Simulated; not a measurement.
# SiO2 (Quartz): field gradients as cell or settings change, part 3 of 4

More tests of how the quadrupolar parameters of SiO2 (Quartz) respond to changes of cell, atoms or settings. The cell is a COD entry. Its positions were relaxed in an earlier run. Planned: z stretched by -2 %, ions relaxed; z stretched by -1 %, ions relaxed; z stretched by +1 %, ions relaxed; z stretched by +2 %, ions relaxed.

DFT, PBE, plane-wave PAW, default files, scalar-relativistic, frozen cores. Earlier steps stand in the parts before.

## (4) Z stretched by +1 %, ions relaxed

input.yaml

```yaml
crystal:
  lattice:
    - [4.775, 0.0, 0.0]
    - [-2.3875, 4.1352713031, 0.0]
    - [0.0, 0.0, 5.357646]
  atoms:
    - { symbol: Si, position: [0.4550977277, 0.0, 0.8333333333] }
    - { symbol: Si, position: [0.0, 0.4550977277, 0.1666666667] }
    - { symbol: Si, position: [0.5449022723, 0.5449022723, 0.5] }
    - { symbol: O, position: [0.4030885748, 0.2910146701, 0.733455789] }
    - { symbol: O, position: [0.2910146701, 0.4030885748, 0.266544211] }
    - { symbol: O, position: [0.7089853299, 0.1120739047, 0.0667891223] }
    - { symbol: O, position: [0.5969114252, 0.8879260953, 0.5998775444] }
    - { symbol: O, position: [0.8879260953, 0.5969114252, 0.4001224556] }
    - { symbol: O, position: [0.1120739047, 0.7089853299, 0.9332108777] }
kpoints:
  mp_grid: { grid: [7, 7, 6] }
scf:
  occupations: { method: fermi_dirac, width: 0.02 }
hamiltonian:
  xc: pbe
  pseudopotentials: { kind: paw, frozen_core: stored }
output:
  forces: true
  stress: true
  populations: true
  efg: { quadrupole_moments_barn: { O: -0.02558 } }
  write_density: true
  write_potential: true
  elf: true
  volumetric_format: npy
relax:
  f_tol: 0.02
  max_steps: 60
```

Started as:

```sh
$ dft run input.yaml --threads 4 --pin off --max-ram 8192MiB --backend cpu --events-out ev --progress --plain --runs-dir out
```

Output:

```text
Warning: output.stress: scf.convergence.dr2_threshold = 1e-7 eV (the SCF's general default) is looser than the 9e-10 eV advised for a printed stress (1e-10 eV for each atom of the cell: 9). What an SCF threshold leaves in a stress goes as its square root, and in the free energy as the threshold itself, and one threshold admits the most on a small cell: of the crystals measured, under no hybrid functional and no lock of the moments, on runs that ended without the residual-converged pass, on stresses that held no estimate of that error, the worst erred by over 100 MPa in a component at 1e-7 eV an atom and by under 5 at 1e-10. Every solve of this run answers to scf.convergence.dr2_threshold, and the tensor of one is reported: a single SCF on the reported geometry and on this run's grids (its basis.xc_grid and basis.ecutrho_ratio typed), with scf.convergence.dr2_threshold at 9e-10 eV or tighter, prints it and tightens no other solve. Else set scf.convergence.dr2_threshold to 9e-10 eV or tighter. The threshold is an SCF's pass mark: one that does not reach it within its budget of iterations ends unconverged, or closes short of it on a stop that the run arms, and scf.convergence.dr2_threshold's page says what that costs each kind of run
Warning: RAYON_NUM_THREADS=4 ignored (pool sized by the plan → 4); use --threads N
Engine: dft, x86_64-unknown-linux-gnu
Pseudopotentials: kind: paw
Pseudopotential: Si, paw, valence charge 4, recommended cutoff 420 eV (normal), Si.paw
Pseudopotential: O, paw, valence charge 6, recommended cutoff 420 eV (normal), O.paw
Functional definition: PBE
  parameter kappa = 0.804
  parameter beta = 0.06672455060314922
  exchange = pbe_x(kappa = kappa, mu = beta*pi^2/3)
  correlation = pbe_c(beta = beta)
Crystal: 9 atoms, lattice volume = 105.792 Å³
Basis set: ecut = 420 eV, 2015 PW (Γ), exchange–correlation on 64×64×72 points (8 copies of the dense FFT grid, shifted against one another)
Bands: 33, of which v1, the nominal top of the filled ones, is band 24 counted from 1 (23 counted from 0)
Symmetry: 6 space group operations
Space group: P3121 (ITA 152), of the structure as read, at distance tolerance 4.7e-5 Å
k-points: 40 of 294 (time reversal used)
Non-local potential: Si, projectors of the file, l = 0: 2, l = 1: 2, l = 2: 2
Non-local potential: O, projectors of the file, l = 0: 2, l = 1: 2, l = 2: 1
PAW form: soft (Blöchl's): semilocal exchange-correlation on the pseudo side does not see the compensation charge
PAW one-centre angular grid: Si, 110 points (default); XC on 64 Gauss nodes
PAW one-centre angular grid: O, 110 points (default); XC on 64 Gauss nodes
Initial density: superposition of atomic densities (neutral atoms: chi_scale 0, normalization atom), corrected by the library's trained network
Initial wavefunctions: pseudopotential atomic-orbital guess
Functional: x = pbe(κ = 0.804, μ = 0.2195149727645171), c = pbe(β = 0.06672455060314922)
SCF iter   1: F=—  HF=-5321.981066 eV  |F-HF|=—  |Δ(HF+E_count)|=         —  Δρ=1.17e-3  dr2=4.90e-4  ethr=1.77e-3  ⟨swp⟩=7.0  Hψ=6856  notcnv=0  defer=7
preconditioner: auto → Resta (q_TF=auto, 2.392 Å⁻¹)  ε∞=3.2  [insulator: Δε(μ)=6.006 eV  Ē_g=16.921 eV  σ=0.020 eV  W_gap=1.00  n_scr=22 (ndim 8)  ℏωp=25.0 eV  f_vac=0.065  D(μ)=0.00/eV (n_scr^D=0)  ε∞_Penn≈3.2]
SCF iter   2: F=—  HF=-5321.984374 eV  |F-HF|=—  |Δ(HF+E_count)|=   3.31e-3  Δρ=6.10e-4  dr2=1.14e-4  ethr=1.02e-6  ⟨swp⟩=3.0  Hψ=3280  notcnv=0  defer=129
SCF iter   3: F=—  HF=-5321.984914 eV  |F-HF|=—  |Δ(HF+E_count)|=   5.40e-4  Δρ=2.23e-4  dr2=2.21e-5  ethr=2.38e-7  ⟨swp⟩=2.0  Hψ=2046  notcnv=0  defer=129
iter 4 did not close the SCF: its close was put off for the readings that it lacked (scf_convergence_deferred on its scf_iter line)
SCF iter   4: F=-5321.984971 eV  HF=-5321.984967 eV  |F-HF|=3.56e-6  |Δ(HF+E_count)|=   5.34e-5  Δρ=5.68e-5  dr2=2.41e-6  ethr=4.60e-8  ⟨swp⟩=2.0  Hψ=1911  notcnv=0  defer=129
iter 5 did not close the SCF: its close was put off for the readings that it lacked (scf_convergence_deferred on its scf_iter line)
SCF iter   5: F=-5321.984972 eV  HF=-5321.984971 eV  |F-HF|=7.92e-7  |Δ(HF+E_count)|=   3.50e-6  Δρ=2.59e-5  dr2=4.99e-7  ethr=5.03e-9  ⟨swp⟩=2.0  Hψ=1911  notcnv=0  defer=129
SCF iter   6: F=-5321.984972 eV  HF=-5321.984972 eV  |F-HF|=1.27e-8  |Δ(HF+E_count)|=   9.38e-7  Δρ=3.52e-6  dr2=7.59e-9  ethr=1.04e-9  ⟨swp⟩=7.0  Hψ=8642  notcnv=0
SCF 1 converged in 6 iterations: F = -5321.984972 eV  dr2 = 7.59e-9
relax step   1: F+E_penalty+E_count = -5321.98497183 eV  Δ(F+E_penalty+E_count) = +0.000e0 eV  max|allowed force component| = 1.923e-1 eV/Å  Δτ_max = 0.0000 Å  (6 SCF iters, dr2 threshold 1.00e-5 eV, accepted)
Initial density: handed on by an earlier stage of this run
Initial wavefunctions: those handed on with the density
iter 1 solved again at ethr=6.81e-7 eV; its pass at ethr=3.10e-3 eV (dr2=3.27e-4 eV) is discarded
SCF iter   1: F=—  HF=-5321.988324 eV  |F-HF|=—  |Δ(HF+E_count)|=         —  Δρ=6.95e-4  dr2=3.76e-4  ethr=6.81e-7  ⟨swp⟩=2.4  Hψ=4395  notcnv=0  defer=127
preconditioner: auto → Resta (q_TF=auto, 2.392 Å⁻¹)  ε∞=3.2  [insulator: Δε(μ)=6.018 eV  Ē_g=16.940 eV  σ=0.020 eV  W_gap=1.00  n_scr=22 (ndim 8)  ℏωp=25.0 eV  f_vac=0.064  D(μ)=0.00/eV (n_scr^D=0)  ε∞_Penn≈3.2]
SCF iter   2: F=—  HF=-5321.988248 eV  |F-HF|=—  |Δ(HF+E_count)|=   7.59e-5  Δρ=3.00e-4  dr2=8.04e-5  ethr=6.81e-7  ⟨swp⟩=2.0  Hψ=1757  notcnv=0  defer=127
SCF iter   3: F=—  HF=-5321.988220 eV  |F-HF|=—  |Δ(HF+E_count)|=   2.77e-5  Δρ=9.08e-5  dr2=5.69e-6  ethr=1.67e-7  ⟨swp⟩=2.0  Hψ=1913  notcnv=0  defer=127
SCF iter   4: F=-5321.988219 eV  HF=-5321.988219 eV  |F-HF|=7.83e-8  |Δ(HF+E_count)|=   1.33e-6  Δρ=2.34e-5  dr2=3.72e-7  ethr=4.82e-9  ⟨swp⟩=9.9  Hψ=9126  notcnv=0
SCF 2 converged in 4 iterations: F = -5321.988219 eV  dr2 = 3.72e-7
relax step   2: F+E_penalty+E_count = -5321.98821884 eV  Δ(F+E_penalty+E_count) = -3.247e-3 eV  max|allowed force component| = 1.332e-1 eV/Å  Δτ_max = 0.0033 Å  (4 SCF iters, dr2 threshold 2.31e-6 eV, accepted)
SCF iter   1: F=—  HF=-5321.992964 eV  |F-HF|=—  |Δ(HF+E_count)|=         —  Δρ=2.02e-3  dr2=3.00e-3  ethr=7.52e-5  ⟨swp⟩=3.4  Hψ=3736  notcnv=0  defer=130
preconditioner: auto → Resta (q_TF=auto, 2.392 Å⁻¹)  ε∞=3.2  [insulator: Δε(μ)=6.063 eV  Ē_g=16.996 eV  σ=0.020 eV  W_gap=1.00  n_scr=22 (ndim 8)  ℏωp=25.0 eV  f_vac=0.066  D(μ)=0.00/eV (n_scr^D=0)  ε∞_Penn≈3.2]
SCF iter   2: F=—  HF=-5321.992037 eV  |F-HF|=—  |Δ(HF+E_count)|=   9.27e-4  Δρ=8.96e-4  dr2=6.77e-4  ethr=6.25e-6  ⟨swp⟩=2.0  Hψ=2366  notcnv=0  defer=130
SCF iter   3: F=—  HF=-5321.991855 eV  |F-HF|=—  |Δ(HF+E_count)|=   1.82e-4  Δρ=2.82e-4  dr2=5.61e-5  ethr=1.41e-6  ⟨swp⟩=2.1  Hψ=1904  notcnv=0  defer=130
SCF iter   4: F=—  HF=-5321.991844 eV  |F-HF|=—  |Δ(HF+E_count)|=   1.16e-5  Δρ=7.11e-5  dr2=3.60e-6  ethr=1.17e-7  ⟨swp⟩=2.0  Hψ=1910  notcnv=0  defer=130
SCF iter   5: F=-5321.991845 eV  HF=-5321.991845 eV  |F-HF|=1.46e-7  |Δ(HF+E_count)|=   1.46e-6  Δρ=1.00e-5  dr2=1.00e-7  ethr=2.31e-9  ⟨swp⟩=9.1  Hψ=8884  notcnv=0
SCF 3 converged in 5 iterations: F = -5321.991845 eV  dr2 = 1.00e-7
relax step   3: F+E_penalty+E_count = -5321.99184537 eV  Δ(F+E_penalty+E_count) = -3.627e-3 eV  max|allowed force component| = 9.580e-3 eV/Å  Δτ_max = 0.0101 Å  (5 SCF iters, dr2 threshold 1.11e-6 eV, accepted)
iter 1 solved again at ethr=2.03e-10 eV; its pass at ethr=3.10e-3 eV (dr2=9.73e-8 eV) is discarded
SCF iter   1: F=—  HF=-5321.991811 eV  |F-HF|=—  |Δ(HF+E_count)|=         —  Δρ=9.70e-6  dr2=9.75e-8  ethr=2.03e-10  ⟨swp⟩=1.0  Hψ=3605  notcnv=0  defer=127
preconditioner: auto → Resta (q_TF=auto, 2.392 Å⁻¹)  ε∞=3.2  [insulator: Δε(μ)=6.058 eV  Ē_g=16.990 eV  σ=0.020 eV  W_gap=1.00  n_scr=22 (ndim 8)  ℏωp=25.0 eV  f_vac=0.066  D(μ)=0.00/eV (n_scr^D=0)  ε∞_Penn≈3.2]
SCF iter   2: F=-5321.991845 eV  HF=-5321.991845 eV  |F-HF|=7.29e-8  |Δ(HF+E_count)|=   3.44e-5  Δρ=6.19e-6  dr2=4.57e-8  ethr=2.03e-10  ⟨swp⟩=8.4  Hψ=7974  notcnv=0
SCF 4 converged in 2 iterations: F = -5321.991845 eV  dr2 = 4.57e-8
relax step   4: F+E_penalty+E_count = -5321.99184538 eV  Δ(F+E_penalty+E_count) = -1.338e-8 eV  max|allowed force component| = 9.579e-3 eV/Å  Δτ_max = 0.0000 Å  (2 SCF iters, accepted)
NSCF: frozen V_eff on 40 k-points
the band table was solved once a step of the walk had ended and its energy, with any forces and stress, was formed, with the checks that follow a solve (7605 applications of the Hamiltonian). They found nothing against the state; the energy, forces and stress were not computed again (output.eigenvalues in the input reference)
SCF converged after 2 iterations
Free energy (F): -5321.991845 eV
Harris-Foulkes:  -5321.991845 eV  (|F-HF|=7.29e-8)
Internal energy: -5321.991845 eV  (E = F + TS)
E sigma→0 (E₀):  -5321.991845 eV
Fermi energy:    6.265470 eV
--- Per-component energies (eV) ---
  E_band       = -168.498873
  E_kinetic    = 1208.723819
  E_local      = -2745.272203  (includes V_loc(G=0)·N_el)
  E_nonlocal   = 360.764838
  E_hartree    = 974.653188
  E_xc         = -613.779217
  E_vxc        = -712.617223  (∫ρ·V_xc dr)
  E_paw        = -2493.403492  (= ΣΔE_a)
  E_vpaw       = -229.417157  (= ΣTr[D̂ρ^β])
  E_aug_tail   = 0.015594  (compensation charges beyond the density's cutoff)
  E_ewald      = -2013.694372
  E_smearing   = -0.000000  (= −TS)
  E_closure    = -0.000000  (closes the sum)
  Σ components = -5321.991845   (vs F -5321.991845, Δ=0.00e0)
--- Forces (eV/Å), atoms counted from 1 ---
  atom   1  Si     0.00494951     0.00000000     0.00000000
  atom   2  Si    -0.00247475     0.00428640     0.00000000
  atom   3  Si    -0.00247475    -0.00428640    -0.00000000
  atom   4  O     -0.00726866    -0.00656788    -0.00161207
  atom   5  O     -0.00205362    -0.00957879     0.00161207
  atom   6  O      0.00932228    -0.00301091    -0.00161207
  atom   7  O      0.00932228     0.00301091     0.00161207
  atom   8  O     -0.00205362     0.00957879    -0.00161207
  atom   9  O     -0.00726866     0.00656788     0.00161207
  max |Σ_I F_I| component: 3.23e-17 eV/Å
--- Stress (GPa, compression-positive) ---
        5.907634       0.000000      -0.000000
        0.000000       5.907634       0.000000
       -0.000000       0.000000       5.168915
  P = ⅓ Tr σ = 5.6614 GPa (56.614 kbar)
--- PAW observables at the nuclei: V_zz in 10²¹ V/m², potentials from the cell's mean, atoms counted from 1 ---
  atom   1  Si V_zz =    -0.626406   η = 0.7118   by run symmetry: allowed
            electrostatic potential = -1355.811701 V   contact ρ = none
  atom   2  Si V_zz =    -0.626406   η = 0.7118   by run symmetry: allowed
            electrostatic potential = -1355.811701 V   contact ρ = none
  atom   3  Si V_zz =    -0.626406   η = 0.7118   by run symmetry: allowed
            electrostatic potential = -1355.811701 V   contact ρ = none
  atom   4  O  V_zz =    +9.096590   η = 0.3251   by run symmetry: allowed   C_q = -5.6264 MHz
            electrostatic potential = -620.141650 V   contact ρ = none
  atom   5  O  V_zz =    +9.096590   η = 0.3251   by run symmetry: allowed   C_q = -5.6264 MHz
            electrostatic potential = -620.141650 V   contact ρ = none
  atom   6  O  V_zz =    +9.096590   η = 0.3251   by run symmetry: allowed   C_q = -5.6264 MHz
            electrostatic potential = -620.141650 V   contact ρ = none
  atom   7  O  V_zz =    +9.096590   η = 0.3251   by run symmetry: allowed   C_q = -5.6264 MHz
            electrostatic potential = -620.141650 V   contact ρ = none
  atom   8  O  V_zz =    +9.096590   η = 0.3251   by run symmetry: allowed   C_q = -5.6264 MHz
            electrostatic potential = -620.141650 V   contact ρ = none
  atom   9  O  V_zz =    +9.096590   η = 0.3251   by run symmetry: allowed   C_q = -5.6264 MHz
            electrostatic potential = -620.141650 V   contact ρ = none
--- Band table (eV; the first three rows and the last of 40) ---
  k-point 0: bands = ["-16.1944", "-14.6127", "-14.6127", "-13.9338", "-13.9338", "-13.8461", "-4.6970", "-4.6970", "-2.1812", "-1.9872", "-1.8114", "-1.8114", "0.2237", "0.2237", "0.6803", "0.8425", "1.8816", "1.8816", "2.0316", "2.1345", "2.1505", "2.1505", "3.0160", "3.0160", "9.2651", "12.4950", "12.4950", "13.5251", "13.5251", "14.5286", "15.0048", "15.2640", "15.2640"]
  k-point 1: bands = ["-16.1359", "-14.9816", "-14.3001", "-13.9349", "-13.9223", "-13.8535", "-5.2185", "-4.0658", "-2.2795", "-1.9973", "-1.9800", "-1.6043", "0.0989", "0.4209", "0.6733", "0.9710", "1.7714", "1.8428", "1.8667", "2.0017", "2.1476", "2.2262", "3.0275", "3.0836", "9.5618", "12.2675", "12.6998", "13.0519", "13.7638", "14.2822", "14.8906", "15.0391", "15.4040"]
  k-point 2: bands = ["-15.9655", "-15.3580", "-14.0898", "-13.9222", "-13.9090", "-13.8734", "-5.5602", "-3.4209", "-2.4989", "-2.0981", "-2.0787", "-1.4018", "0.1859", "0.5188", "0.6909", "1.1685", "1.5080", "1.5192", "1.8322", "1.8509", "2.0537", "2.4677", "3.0233", "3.1113", "10.3251", "12.2666", "12.3620", "12.6015", "13.5641", "14.1027", "14.8186", "14.9622", "15.2812"]
  k-point 39: bands = ["-15.5126", "-15.0406", "-14.7510", "-14.0696", "-14.0196", "-14.0119", "-4.4490", "-3.9281", "-3.0796", "-1.7731", "-1.6781", "-1.5793", "-0.0657", "0.2939", "0.6162", "1.1643", "1.4521", "1.4586", "2.1549", "2.2559", "2.2683", "2.5102", "2.6427", "2.8399", "12.2055", "12.7361", "13.0776", "13.1360", "13.5002", "13.7340", "14.2464", "14.5356", "14.8038"]
--- Relaxed structure (4 steps of the walk, 4 accepted, 0 SCFs on fresh bases) ---
  F+E_penalty+E_count = -5321.99184538 eV   max|allowed force component| = 9.579e-3 eV/Å
  atoms:
    - { symbol: Si, position: [0.45642197331409834, -4.6610497536764354e-20, 0.8333333333333335] }
    - { symbol: Si, position: [5.551115123125783e-17, 0.45642197331409845, 0.16666666666666669] }
    - { symbol: Si, position: [0.5435780266859016, 0.5435780266859016, 0.5000000000000001] }
    - { symbol: O, position: [0.404036038425457, 0.2898372595172181, 0.731574383029343] }
    - { symbol: O, position: [0.28983725951721817, 0.40403603842545704, 0.2684256169706571] }
    - { symbol: O, position: [0.7101627404827819, 0.11419877890823885, 0.06490771636267625] }
    - { symbol: O, position: [0.595963961574543, 0.8858012210917613, 0.6017589503039905] }
    - { symbol: O, position: [0.8858012210917613, 0.5959639615745431, 0.39824104969600965] }
    - { symbol: O, position: [0.11419877890823885, 0.7101627404827819, 0.9350922836373239] }
--- Löwdin populations: 9 sites ---
  site symbol       q [e]
     0     Si      2.2180
     1     Si      2.2180
     2     Si      2.2180
     3      O      6.7822
     4      O      6.7822
     5      O      6.7822
     6      O      6.7822
     7      O      6.7822
     8      O      6.7822
  spilling = 0.013597 (of n_electrons = 48.000000)
```

Run time: 13 s. Hardware: 4 threads of Intel Xeon Platinum 8259CL at 2.50GHz (Skylake/Cascade Lake), shared host; peak memory 0.52 GiB.

Relaxation path:

```csv
step,energy change (eV),largest force component (eV/Å)
1,0.0000,0.192
2,-0.0032,0.133
3,-0.0069,0.010
4,-0.0069,0.010
```

Atom 4 and its like (O) moved farthest, 0.013 Å; the mean move was 0.011 Å.

The run ends with gap on the mesh 6.06 eV, largest force 0.010 eV/Å, pressure 5.7 GPa.

What changed since step 2 (V_zz in 10²¹ V/m²):

```csv
site,atoms,"V_zz, step 2","V_zz, step 4","η, step 2","η, step 4"
Si,"1, 2, 3",-0.47,-0.63,0.12,0.71
O,"4, 5, 6, …",8.83,9.10,0.38,0.33
```

The sizes of the gradients above 0.15 moved by 35 % at Si (-0.47 to -0.63). With rigid cores the core electrons don't respond to the crystal's field.

Density in a lattice plane of the grid's cell (edges 4.78 and 5.36 Å, at 0.114 of the third edge), which holds O.

Values in e/Å³, 12 rows by 10 columns:
```
0.03 0.03 0.08 0.18 0.26 0.32 0.79 1.02 0.51 0.12
0.02 0.05 0.22 0.59 0.66 0.29 0.28 0.28 0.13 0.04
0.02 0.08 0.41 1.15 1.10 0.45 0.27 0.22 0.10 0.04
0.02 0.07 0.31 0.77 0.67 0.34 0.31 0.34 0.19 0.06
0.02 0.04 0.11 0.22 0.20 0.15 0.24 0.36 0.22 0.06
0.02 0.02 0.04 0.06 0.06 0.06 0.12 0.18 0.12 0.04
0.03 0.04 0.04 0.03 0.02 0.03 0.04 0.06 0.05 0.03
0.05 0.08 0.08 0.04 0.02 0.02 0.04 0.05 0.05 0.04
0.07 0.10 0.09 0.05 0.02 0.05 0.17 0.32 0.23 0.09
0.07 0.06 0.06 0.04 0.04 0.16 0.95 2.54 1.31 0.26
0.07 0.03 0.03 0.03 0.07 0.33 2.72 7.12 3.82 0.49
0.05 0.02 0.03 0.06 0.13 0.42 2.07 4.96 2.47 0.36
```
Columns run along the first of these edges and rows up along the second, over one cell in 10 and 12 even steps from the bottom left corner. Atoms in the plane (fractional): O at (0.71, 0.06).

ELF in the same plane.

Ten even steps from '0' (0.01) to '9' (0.84):
```
0000001111247999999752
0000122332113688876420
0002346776311245432100
0014678998631112110000
0025789999742122221000
0025789999742245544200
0014688887422356776410
0002466664211357777520
0000123332101357776410
0000000110001245554200
0000000000000112221000
0011100000000000000000
0123321000000000000000
1244432100000111111000
0234442100013566664200
0123321000136899997520
0001110000268999999841
0000000000379986689973
0000000001379974479974
1000000001379998899974
```
Columns run along the first of these edges and rows up along the second, over one cell in 22 and 20 even steps from the bottom left corner. Atoms in the plane (fractional): O at (0.71, 0.06).

Both are smooth fields of the valence electrons: close to the nuclei they are not physical.

Outside the cores ELF peaks at 0.87 beside O, off the lines to its neighbours, 0.7 Å from O; 0.86 on the O–Si line, 0.7 Å from O.

[end of part 3 of 4]
